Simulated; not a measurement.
# HCl on a Al(111) slab cut from the Fm-3m phase: bond length against height over the surface, part 2 of 2

A grid of calculations on HCl on a Al(111) slab cut from the Fm-3m phase (12 atoms of substrate and one adsorbate in a 2 × 2 cell), to see where the energy is lowest and how it rises around there.

DFT PBE, scalar-relativistic, plane waves, PAW. The steps go on from the part before.

### 6 Grid point (1.190 Å, 1.12 Å)

The input, input.yaml:

```yaml
crystal:
  lattice:
    - [5.7135165839, 0.0, 0.0]
    - [-2.8567582919, 4.9480505066, 0.0]
    - [0.0, 0.0, 22.6013781961]
  atoms:
    - { symbol: Al, position: [0.3333333333, 0.1666666667, 0.1769803578] }
    - { symbol: Al, position: [0.3333333333, 0.6666666667, 0.1769803578] }
    - { symbol: Al, position: [0.8333333333, 0.1666666667, 0.1769803578] }
    - { symbol: Al, position: [0.8333333333, 0.6666666667, 0.1769803578] }
    - { symbol: Al, position: [0.1666666667, 0.3333333333, 0.2787759138] }
    - { symbol: Al, position: [0.1666666667, 0.8333333333, 0.2787759138] }
    - { symbol: Al, position: [0.6666666667, 0.3333333333, 0.2787759138] }
    - { symbol: Al, position: [0.6666666667, 0.8333333333, 0.2787759138] }
    - { symbol: Al, position: [0.0, 0.0, 0.3805687477] }
    - { symbol: Al, position: [0.0, 0.5, 0.3805687477] }
    - { symbol: Al, position: [0.5, 0.0, 0.3805687477] }
    - { symbol: Al, position: [0.5, 0.5, 0.3805687477] }
    - { symbol: Cl, position: [0.3958609831, 0.25, 0.4301232479] }
    - { symbol: H, position: [0.6041390169, 0.25, 0.4301232479] }
basis:
  ecutwfc: 420
kpoints:
  mp_grid: { grid: [6, 6, 1] }
hamiltonian:
  xc: pbe
  pseudopotentials: { kind: paw, paw: { folder: soft_1 } }
scf:
  occupations: { method: gaussian, width: 0.1 }
output:
  forces: true
  eigenvalues: true
efield:
  axis: 3
  dipole_correction: true
  ramp_width: 0.04
```

Launch:

```sh
$ dft run input.yaml --threads 1 --pin off --max-ram 3072MiB --backend cpu --events-out ev --progress --plain --runs-dir out
```

What it wrote, shortened:

```text
[...]
SCF converged after 10 iterations
Free energy (F): -7533.903265 eV
[...]
E sigma→0 (E₀):  -7533.895208 eV
Entropy (-TS):   -0.016112 eV (-1.151 meV/atom)
Fermi energy:    0.627127 eV
Dipole field:    D = 0.044935 V/Å  (p = 0.158669 e·Å, saw-weighted, corrected)
Work function:   Φ+ = 2.8202 eV   Φ− = 3.8358 eV
Levels:          The Fermi level and band energies are counted from a zero that moves with the ramp; work functions are not
[...]
--- Forces (eV/Å), atoms counted from 1 ---
  atom   1  Al    -0.02750023    -0.03520471     0.05053153
  atom   2  Al     0.02505551    -0.07587462    -0.04779368
  atom   3  Al    -0.00662706     0.02608166    -0.02224682
  atom   4  Al    -0.02420905    -0.06954101    -0.04178397
  atom   5  Al     0.07551386     0.07388329     0.21777381
  atom   6  Al     0.02704130     0.04916406     0.15843254
  atom   7  Al    -0.05653292     0.01583075     0.33141680
  atom   8  Al     0.00877441     0.01843163    -0.08580762
[...]
--- Band table (eV; the first three rows and the last of 20) ---
[...]
```

Run time: 16 s. Hardware: 1 thread of AMD EPYC 9R45 (Zen 5), shared host; peak memory 0.81 GiB.

From the log: work function 2.82 eV (top face), 3.84 eV (bottom face); dipole along +c 0.159 e·Å per cell.

### 7 The run at (1.190 Å, 2.60 Å)

input.yaml, as its differences from that of step 6:

```diff
@@ -18,4 +18,4 @@
     - { symbol: Al, position: [0.5, 0.5, 0.3805687477] }
-    - { symbol: Cl, position: [0.3958609831, 0.25, 0.4301232479] }
-    - { symbol: H, position: [0.6041390169, 0.25, 0.4301232479] }
+    - { symbol: Cl, position: [0.3958609831, 0.25, 0.4956059803] }
+    - { symbol: H, position: [0.6041390169, 0.25, 0.4956059803] }
 basis:
@@ -32,2 +32,6 @@
   eigenvalues: true
+  write_density: true
+  write_potential: true
+  elf: true
+  volumetric_format: npy
 efield:
```

Launch:

```sh
$ dft run input.yaml --threads 1 --pin off --max-ram 3072MiB --backend cpu --events-out ev --progress --plain --runs-dir out
```

What it wrote:

```text
[... 39 lines left out ...]
SCF 1 converged in 10 iterations: F = -7542.786928 eV  dr2 = 7.02e-9
WARN: The output density's exchange-correlation potential varies sharply where the density is thin. Do not read a vacuum level from v_tot or v_xc, or from such a field of the output density. On a cell that repeats whose density bears no net charge and no dipole along the vacuum's axis use v_es (v_loc + v_h of the components); under efield.dipole_correction with no amplitude use v_es + v_field, which holds any external_charges[].barrier, or the levels of the report's work_function block, which leave it out; under a non-zero efield.amplitude the vacuum is tilted and has no level; on a cell that repeats and bears such a dipole with no correction it is tilted too, and efield.dipole_correction with no amplitude gives each side of its ramp a level where efield: is served; in a cell that repeats whose density bears a net charge (total_charge, or a fill off its count) it is curved and has none; of a slab under crystal.periodic whose density bears no net charge use v_es, which has a level on each side, short of where the two are joined; of another it falls or rises all the way out and has none; of a slab beside external_charges read slab_vacuum_level instead, which it has where they leave it neutral. The grid or the basis barely resolves most such structure, and the values can differ between equally converged runs; as a rule a tighter scf.convergence.dr2_threshold does not remove it. Where the density itself ripples (under the LDA too) a higher basis.ecutwfc lessens it. The files hold the spikes' plane waves up to the density's cutoff. Files: v_tot_of_output_density and the like, and their columns of v_z.tsv (output.write_potential); v_xc_of_output_density and the like, and their columns of v_comp_z.tsv (output.write_potential_components). Measured: with its Gaussian average of σ = 0.25 Å subtracted twice, the exchange-correlation potential is over 0.1 eV at 690 of the grid points where the equally averaged density (valence and model cores) is under 1e-3 e/Å³, and 0.549 eV at the most among them, at an averaged density of 8.9e-4 e/Å³. The input density's (outcome.potential() and, of a run that writes arrays, v_tot and v_xc) is over 0.1 eV, so measured, at 689 points of its own thin density, 0.548 eV at the most. See output.write_potential in the manual, Limitations
SCF converged after 10 iterations
Free energy (F): -7542.786928 eV
Harris-Foulkes:  -7542.786928 eV  (|F-HF|=1.43e-8)
Internal energy: -7542.746742 eV  (E = F + TS)
E sigma→0 (E₀):  -7542.766835 eV
Entropy (-TS):   -0.040186 eV (-2.870 meV/atom)
Fermi energy:    0.392017 eV
Dipole field:    D = 0.030291 V/Å  (p = 0.106962 e·Å, saw-weighted, corrected)
Work function:   Φ+ = 3.2934 eV   Φ− = 3.9780 eV
Levels:          The Fermi level and band energies are counted from a zero that moves with the ramp; work functions are not
--- Per-component energies (eV) ---
  E_band       = -207.575149
  E_kinetic    = 427.126952
  E_local      = -8822.584901  (includes V_loc(G=0)·N_el)
  E_nonlocal   = 154.215791
  E_hartree    = 4273.771836
  E_xc         = -561.725989
  E_vxc        = -468.578593  (∫ρ·V_xc dr)
  E_paw        = -6292.724403  (= ΣΔE_a)
  E_vpaw       = -45.844177  (= ΣTr[D̂ρ^β])
  E_aug_tail   = -0.000966  (compensation charges beyond the density's cutoff)
  E_efield     = 0.001620  (sawtooth field / dipole correction)
  E_vefield    = 0.548306  (∫n·V_field dr)
  E_ewald      = 3279.173318
  E_smearing   = -0.040186  (= −TS)
  E_closure    = 0.000000  (closes the sum)
  Σ components = -7542.786928   (vs F -7542.786928, Δ=0.00e0)
--- Forces (eV/Å), atoms counted from 1 ---
  atom   1  Al    -0.00572425    -0.00488471    -0.02330452
  atom   2  Al    -0.01673769    -0.00390415    -0.04418330
  atom   3  Al     0.00211428    -0.00289627    -0.02985149
  atom   4  Al     0.01621477     0.00261239    -0.04301145
  atom   5  Al     0.02253401     0.00126701    -0.02037748
  atom   6  Al     0.00299335     0.00904471    -0.03561286
  atom   7  Al    -0.02506443    -0.00145770    -0.01047955
  atom   8  Al     0.00308130    -0.00215653     0.01777858
  atom   9  Al    -0.09418965    -0.13067499    -0.28637373
  atom  10  Al     0.03333477     0.02865462    -0.03279343
  atom  11  Al     0.08491204    -0.18644308    -0.42077766
  atom  12  Al    -0.02413846     0.15164451    -0.35612859
  atom  13  Cl    -4.14046729     0.09769790     1.27043172
  atom  14  H      4.14110968     0.04149540     0.01469536
  max |Σ_I F_I| component: 2.76e-5 eV/Å
--- Band table (eV; the first three rows and the last of 20) ---
  k-point 0: bands = ["-18.4676", "-10.1682", "-8.8454", "-8.4943", "-6.1627", "-5.1142", "-5.0045", "-4.2859", "-4.2844", "-4.2761", "-4.2608", "-4.2276", "-4.2021", "-2.8972", "-2.8767", "-2.8707", "-2.5539", "-2.3503", "-2.3313", "-2.1525", "-0.0475", "-0.0217", "0.0291", "0.1900", "0.2382", "0.2706", "0.9253", "2.4399", "2.8490", "2.9058", "2.9384", "2.9528", "3.0348", "3.1123", "3.7441", "4.1732"]
  k-point 1: bands = ["-18.4670", "-10.0016", "-8.8432", "-8.3368", "-6.1411", "-5.9875", "-5.2492", "-5.0714", "-5.0329", "-4.8419", "-4.2661", "-3.4499", "-3.3919", "-3.1729", "-3.1629", "-2.3747", "-2.2736", "-1.5700", "-1.5355", "-1.4385", "-0.6396", "-0.5507", "-0.4398", "0.9259", "1.1090", "1.2314", "1.3217", "2.0792", "2.1764", "2.3041", "2.7766", "3.6883", "3.8604", "4.0279", "4.1273", "4.3458"]
  k-point 2: bands = ["-18.4658", "-9.5033", "-8.8436", "-7.8581", "-7.5248", "-6.0818", "-5.7079", "-5.5532", "-5.5217", "-5.0635", "-4.6056", "-3.9083", "-3.8278", "-3.0193", "-1.9114", "-1.8731", "-1.8286", "-1.1445", "-1.0491", "-0.1811", "-0.0131", "0.0295", "0.3313", "1.3178", "1.5477", "1.7156", "1.8240", "2.0505", "2.1272", "2.6800", "2.7226", "2.9907", "3.6514", "3.7550", "3.8239", "4.1198"]
  k-point 19: bands = ["-18.4642", "-8.9404", "-8.6770", "-8.6234", "-7.1046", "-6.9729", "-5.8138", "-5.7435", "-5.4649", "-5.1218", "-4.2566", "-4.1332", "-3.9940", "-3.7459", "-1.4996", "-1.4915", "-1.2514", "-0.9306", "-0.0913", "-0.0808", "0.1769", "0.1950", "1.3108", "1.3206", "1.6588", "1.7020", "1.9898", "2.0069", "2.0740", "2.3828", "3.0336", "3.0799", "3.6435", "3.9503", "4.2092", "4.3749"]
```

It took 20 s on 1 thread of AMD EPYC 9R45 (Zen 5), shared host; peak memory 0.82 GiB.

Read from this run: work function 3.29 eV (top face), 3.98 eV (bottom face); dipole along +c 0.107 e·Å per cell.

Density in a lattice plane of the grid's cell (edges 5.71 and 22.60 Å, at 0.250 of the third edge), which holds Cl and H.

Values in e/Å³, 12 rows by 6 columns:
```
0.00 0.00 0.00 0.00 0.00 0.00
0.00 0.00 0.00 0.00 0.00 0.00
0.00 0.00 0.00 0.00 0.00 0.00
0.00 0.00 0.00 0.00 0.00 0.00
0.00 0.00 0.01 0.01 0.00 0.00
0.00 0.11 1.32 1.98 0.49 0.01
0.13 0.12 0.13 0.13 0.12 0.13
0.17 0.20 0.14 0.17 0.20 0.14
0.22 0.20 0.20 0.22 0.19 0.20
0.20 0.19 0.12 0.20 0.19 0.12
0.01 0.01 0.01 0.01 0.01 0.01
0.00 0.00 0.00 0.00 0.00 0.00
```
Columns run along the first of these edges and rows up along the second, over one cell in 6 and 12 even steps from the bottom left corner. Atoms in the plane (fractional): Cl at (0.40, 0.50), H at (0.60, 0.50).

ELF in the same plane.

Ten even steps from '0' (0.00) to '9' (0.97):
```
000000
000000
000000
000000
000000
000000
000000
001000
028510
046890
207403
766667
454453
524424
646646
553553
765765
213213
000000
000000
```
Columns run along the first of these edges and rows up along the second, over one cell in 6 and 20 even steps from the bottom left corner. Atoms in the plane (fractional): Cl at (0.40, 0.50), H at (0.60, 0.50).

Both are smooth fields of the valence electrons: close to the nuclei they are not physical.

The highest ELF values outside the cores: 1.00 at H; 0.92 beside Cl, off the lines to its neighbours, 0.8 Å from Cl; 0.78 beside Al, off the lines to its neighbours, 1.2 Å from Al.

### 8 Point (1.190 Å, 3.60 Å)

input.yaml, as its differences from that of step 7:

```diff
@@ -18,4 +18,4 @@
     - { symbol: Al, position: [0.5, 0.5, 0.3805687477] }
-    - { symbol: Cl, position: [0.3958609831, 0.25, 0.4956059803] }
-    - { symbol: H, position: [0.6041390169, 0.25, 0.4956059803] }
+    - { symbol: Cl, position: [0.3958609831, 0.25, 0.5398510697] }
+    - { symbol: H, position: [0.6041390169, 0.25, 0.5398510697] }
 basis:
@@ -32,6 +32,2 @@
   eigenvalues: true
-  write_density: true
-  write_potential: true
-  elf: true
-  volumetric_format: npy
 efield:
```

Launch:

```sh
$ dft run input.yaml --threads 1 --pin off --max-ram 3072MiB --backend cpu --events-out ev --progress --plain --runs-dir out
```

What it wrote, shortened:

```text
[...]
SCF converged after 9 iterations
Free energy (F): -7543.280813 eV
[...]
E sigma→0 (E₀):  -7543.264964 eV
Entropy (-TS):   -0.031699 eV (-2.264 meV/atom)
Fermi energy:    0.220389 eV
Dipole field:    D = 0.005863 V/Å  (p = 0.020703 e·Å, saw-weighted, corrected)
Work function:   Φ+ = 3.7917 eV   Φ− = 3.9242 eV
Levels:          The Fermi level and band energies are counted from a zero that moves with the ramp; work functions are not
[...]
--- Forces (eV/Å), atoms counted from 1 ---
  atom   1  Al    -0.00075126     0.00086549    -0.00219067
  atom   2  Al    -0.00175694    -0.00141085    -0.00151154
  atom   3  Al     0.00098415     0.00077118     0.00032212
  atom   4  Al     0.00138112    -0.00032952    -0.00161934
  atom   5  Al     0.00822983    -0.00022930    -0.00674333
  atom   6  Al    -0.00033902     0.00471894    -0.00868947
  atom   7  Al    -0.00875698     0.00009047    -0.00526197
  atom   8  Al     0.00039464    -0.00447473     0.00732739
[...]
--- Band table (eV; the first three rows and the last of 20) ---
[...]
```

It took 14 s on 1 thread of AMD EPYC 9R45 (Zen 5), shared host; peak memory 0.81 GiB.

Read from this run: work function 3.79 eV (top face), 3.92 eV (bottom face); dipole along +c 0.021 e·Å per cell.

### 9 Point (2.775 Å, 1.12 Å)

input.yaml, as its differences from that of step 8:

```diff
@@ -18,4 +18,4 @@
     - { symbol: Al, position: [0.5, 0.5, 0.3805687477] }
-    - { symbol: Cl, position: [0.3958609831, 0.25, 0.5398510697] }
-    - { symbol: H, position: [0.6041390169, 0.25, 0.5398510697] }
+    - { symbol: Cl, position: [0.2571548136, 0.25, 0.4301232479] }
+    - { symbol: H, position: [0.7428451864, 0.25, 0.4301232479] }
 basis:
```

Launch:

```sh
$ dft run input.yaml --threads 1 --pin off --max-ram 3072MiB --backend cpu --events-out ev --progress --plain --runs-dir out
```

What it wrote, shortened:

```text
Warning: RAYON_NUM_THREADS=1 ignored (pool sized by the plan → 1); use --threads N
[...]
Pseudopotentials: kind: paw
Pseudopotential: Al, paw, valence charge 3, recommended cutoff 420 eV (normal), <dir>
Pseudopotential: Cl, paw, valence charge 7, recommended cutoff 420 eV (normal), <dir>
Pseudopotential: H, paw, valence charge 1, recommended cutoff 420 eV (normal), <dir>
Functional definition: PBE
[...]
Crystal: 14 atoms, lattice volume = 638.958 Å³
Basis set: ecut = 420 eV, 12591 PW (Γ), exchange–correlation on 80×80×320 points (8 copies of the dense FFT grid, shifted against one another)
Bands: 36, of which v1, the nominal top of the filled ones, is band 22 counted from 1 (21 counted from 0)
Symmetry: 1 space group operations
Space group: P1 (ITA 1), of the structure as read, at distance tolerance 8.6e-5 Å
k-points: 20 of 36 (time reversal used)
[...]
SCF converged after 9 iterations
Free energy (F): -7538.548354 eV
[...]
E sigma→0 (E₀):  -7538.533656 eV
Entropy (-TS):   -0.029396 eV (-2.100 meV/atom)
Fermi energy:    0.500836 eV
Dipole field:    D = 0.037176 V/Å  (p = 0.131272 e·Å, saw-weighted, corrected)
Work function:   Φ+ = 3.0868 eV   Φ− = 3.9270 eV
Levels:          The Fermi level and band energies are counted from a zero that moves with the ramp; work functions are not
[...]
--- Forces (eV/Å), atoms counted from 1 ---
  atom   1  Al    -0.04699198    -0.02663240    -0.03419388
  atom   2  Al     0.07631703    -0.05542085    -0.14656107
  atom   3  Al     0.12784392    -0.05970180     0.01975757
  atom   4  Al    -0.05826476     0.07665101    -0.14071719
  atom   5  Al    -0.09340838     0.12826775     0.21149409
  atom   6  Al    -0.14261299     0.12686772     0.02017694
  atom   7  Al    -0.13096321     0.01296111     0.45595101
  atom   8  Al    -0.16369380     0.03236712    -0.10431226
[...]
--- Band table (eV; the first three rows and the last of 20) ---
[...]
```

Run time: 16 s. Hardware: 1 thread of AMD EPYC 9R45 (Zen 5), shared host; peak memory 0.81 GiB.

This gives work function 3.09 eV (top face), 3.93 eV (bottom face); dipole along +c 0.131 e·Å per cell.

### 10 The run at (2.389 Å, 1.12 Å)

input.yaml, as its differences from that of step 9:

```diff
@@ -18,4 +18,4 @@
     - { symbol: Al, position: [0.5, 0.5, 0.3805687477] }
-    - { symbol: Cl, position: [0.2571548136, 0.25, 0.4301232479] }
-    - { symbol: H, position: [0.7428451864, 0.25, 0.4301232479] }
+    - { symbol: Cl, position: [0.2909343602, 0.25, 0.4301232479] }
+    - { symbol: H, position: [0.7090656398, 0.25, 0.4301232479] }
 basis:
```

Launch:

```sh
$ dft run input.yaml --threads 1 --pin off --max-ram 3072MiB --backend cpu --events-out ev --progress --plain --runs-dir out
```

What it wrote, shortened:

```text
Warning: RAYON_NUM_THREADS=1 ignored (pool sized by the plan → 1); use --threads N
[...]
Pseudopotentials: kind: paw
Pseudopotential: Al, paw, valence charge 3, recommended cutoff 420 eV (normal), <dir>
Pseudopotential: Cl, paw, valence charge 7, recommended cutoff 420 eV (normal), <dir>
Pseudopotential: H, paw, valence charge 1, recommended cutoff 420 eV (normal), <dir>
Functional definition: PBE
[...]
Crystal: 14 atoms, lattice volume = 638.958 Å³
Basis set: ecut = 420 eV, 12591 PW (Γ), exchange–correlation on 80×80×320 points (8 copies of the dense FFT grid, shifted against one another)
Bands: 36, of which v1, the nominal top of the filled ones, is band 22 counted from 1 (21 counted from 0)
Symmetry: 1 space group operations
Space group: P1 (ITA 1), of the structure as read, at distance tolerance 8.6e-5 Å
k-points: 20 of 36 (time reversal used)
[...]
SCF converged after 10 iterations
Free energy (F): -7538.363144 eV
[...]
E sigma→0 (E₀):  -7538.349217 eV
Entropy (-TS):   -0.027855 eV (-1.990 meV/atom)
Fermi energy:    0.493455 eV
Dipole field:    D = 0.037145 V/Å  (p = 0.131162 e·Å, saw-weighted, corrected)
Work function:   Φ+ = 3.0902 eV   Φ− = 3.9297 eV
Levels:          The Fermi level and band energies are counted from a zero that moves with the ramp; work functions are not
[...]
--- Forces (eV/Å), atoms counted from 1 ---
  atom   1  Al    -0.03296117    -0.03754083    -0.01164321
  atom   2  Al     0.07885599    -0.03993663    -0.14230024
  atom   3  Al     0.10480388    -0.04931419     0.00006458
  atom   4  Al    -0.05690462     0.04095153    -0.12530816
  atom   5  Al    -0.08273614     0.13941038     0.22495994
  atom   6  Al    -0.13206028     0.11055401     0.06070339
  atom   7  Al    -0.11143556     0.03852964     0.42653845
  atom   8  Al    -0.14191316    -0.00993222    -0.12135587
[...]
--- Band table (eV; the first three rows and the last of 20) ---
[...]
```

Run time: 16 s. Hardware: 1 thread of AMD EPYC 9R45 (Zen 5), shared host; peak memory 0.81 GiB.

Read from this run: work function 3.09 eV (top face), 3.93 eV (bottom face); dipole along +c 0.131 e·Å per cell.

### 11 The map

45 points were computed, and 19 have no value (skipped by design, atoms too close, or no result). Energies in eV, from the lowest computed point:

| height of the HCl axis above the plane of Al9 (Å) ↓, distance Cl13-H14 (Å) → | 1.190 | 1.290 | 1.459 | 1.721 | 2.035 | 2.389 | 2.775 | 3.190 |
| --- | --- | --- | --- | --- | --- | --- | --- | --- |
| 3.60 | 0.18 | 0.00 | 0.32 | 1.31 | – | – | – | – |
| 3.00 | 0.33 | 0.14 | 0.43 | 1.29 | – | – | – | – |
| 2.60 | 0.67 | 0.47 | 0.68 | 1.30 | 1.76 | – | – | – |
| 2.08 | 1.77 | 1.46 | 1.38 | 1.36 | 1.16 | 0.92 | 0.80 | 0.86 |
| 1.76 | 3.06 | 2.59 | 2.16 | 1.62 | 1.06 | 0.68 | 0.53 | 0.61 |
| 1.44 | 5.27 | 4.59 | 3.80 | 2.87 | 2.11 | 1.68 | 1.53 | 1.62 |
| 1.12 | 9.56 | 8.73 | 7.71 | 6.54 | 5.63 | 5.10 | 4.91 | 5.04 |
| 0.80 | – | – | – | – | – | – | – | – |

Geometry at the lowest point:

```xyz
14
Lattice="5.714 0.000 0.000 -2.857 4.948 0.000 0.000 0.000 22.601" Properties=species:S:1:pos:R:3 pbc="T T T"
Al    1.428    0.825    4.000
Al    0.000    3.299    4.000
Al    4.285    0.825    4.000
Al    2.857    3.299    4.000
Al    0.000    1.649    6.301
Al   -1.428    4.123    6.301
Al    2.857    1.649    6.301
Al    1.428    4.123    6.301
Al    0.000    0.000    8.601
Al   -1.428    2.474    8.601
Al    2.857    0.000    8.601
Al    1.428    2.474    8.601
Cl    1.498    1.237   12.201
H     2.788    1.237   12.201
```

The dipole moment (e·Å) at each point:

```csv
"height of the HCl axis above the plane of Al9 (Å) ↓, distance Cl13-H14 (Å) →",1.190,1.290,1.459,1.721,2.035,2.389,2.775,3.190
3.60,0.02,0.02,0.01,−0.12,–,–,–,–
3.00,0.06,0.06,0.03,−0.12,–,–,–,–
2.60,0.11,0.10,0.05,−0.10,−0.25,–,–,–
2.08,0.17,0.15,0.08,−0.05,−0.14,−0.19,−0.20,−0.20
1.76,0.19,0.16,0.10,0.02,−0.03,−0.05,−0.06,−0.06
1.44,0.18,0.16,0.13,0.09,0.08,0.07,0.07,0.07
1.12,0.16,0.15,0.14,0.13,0.13,0.13,0.13,0.13
0.80,–,–,–,–,–,–,–,–
```

### 12 Results

The summary covers parts 1 to 2.

| quantity | value |
| --- | --- |
| lowest point | (1.290 Å, 3.60 Å) |
| highest computed point (blank points may lie higher) | (1.190 Å, 1.12 Å), 9.56 eV above the lowest |
| dipole moment (e·Å) | −0.25 at (2.035 Å, 2.60 Å) to 0.19 at (1.190 Å, 1.76 Å); 0.02 at the lowest point |
| time for all points | 12 min on 1 thread, shared host |

In words: The lowest computed point is at (1.290 Å, 3.60 Å). It lies at the edge of the scanned range, so the true minimum may lie outside. The highest computed point, (1.190 Å, 1.12 Å), lies 9.56 eV above the lowest. The runs have no spin polarisation; an open-shell atom or a torn bond's fragment regains its moment more than about 2.3 Å from its partners, so points where that holds lie too high, by up to some tenths of an eV; an intact closed-shell molecule is not affected. Spin polarisation is off in the runs that give these values; a magnetic solution could lie lower. Where forces pass 15 eV/Å atoms stand far too close, the PAW spheres overlap strongly and those numbers are rough.
